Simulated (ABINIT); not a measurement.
The system is MoRu.

```
CELL_PARAMETERS angstrom
2.77741 0.00000 0.00000
-1.38871 2.40531 0.00000
0.00000 0.00000 4.46371
ATOMIC_POSITIONS crystal
Ru 0.33333 0.66667 0.50000
Mo 0.66667 0.33333 0.00000
```

The cell comes from a database or a generator and needn't be the stable form of this composition.

```yaml
Program: ABINIT 10.8.3 (patched build)
Task: relaxation of cell and atoms
Functional: LDA
Potentials_or_basis: JTH PAW LDA v2.0
Cutoff: 408 eV
k_mesh: 11 × 11 × 6
Occupations: fermi-dirac, width 0.05 eV
Spin: no spin polarisation
```

At the start: pressure -16.2 GPa; volume 14.91 Å³/atom.

Task: How do energy, volume and symmetry change on relaxing?

Result: Over 5 steps the energy falls by 45.8 meV/atom and the volume is 14.07 Å³/atom (-5.7 %); space group P-6m2 (No. 187, to 0.05 Å).

The path:
```tsv
step	energy change (eV)	largest force (eV/Å)	pressure (GPa)	volume (Å³)
1	0.0000	0.0000	-16.24	29.82
2	-0.0893	0.0000	-2.53	28.36
3	-0.0915	0.0000	0.24	28.11
4	-0.0915	0.0000	0.08	28.12
5	-0.0916	0.0000	0.00	28.13
```

Final structure:
```yaml
crystal:
  lattice:
    - [2.73092, 0.00000, 0.00000]
    - [-1.36546, 2.36505, 0.00000]
    - [0.00000, 0.00000, 4.35576]
  atoms:
    - { symbol: Ru, position: [0.33333, 0.66667, 0.50000] }
    - { symbol: Mo, position: [0.66667, 0.33333, 0.00000] }
```

Time and hardware: the LDA cell relaxation behind this (2 atoms in its input) took 1.9 min of wall time on one thread of Arm Neoverse V1. Command: `abinit run.abi > log 2>&1`. The host was shared with other jobs.
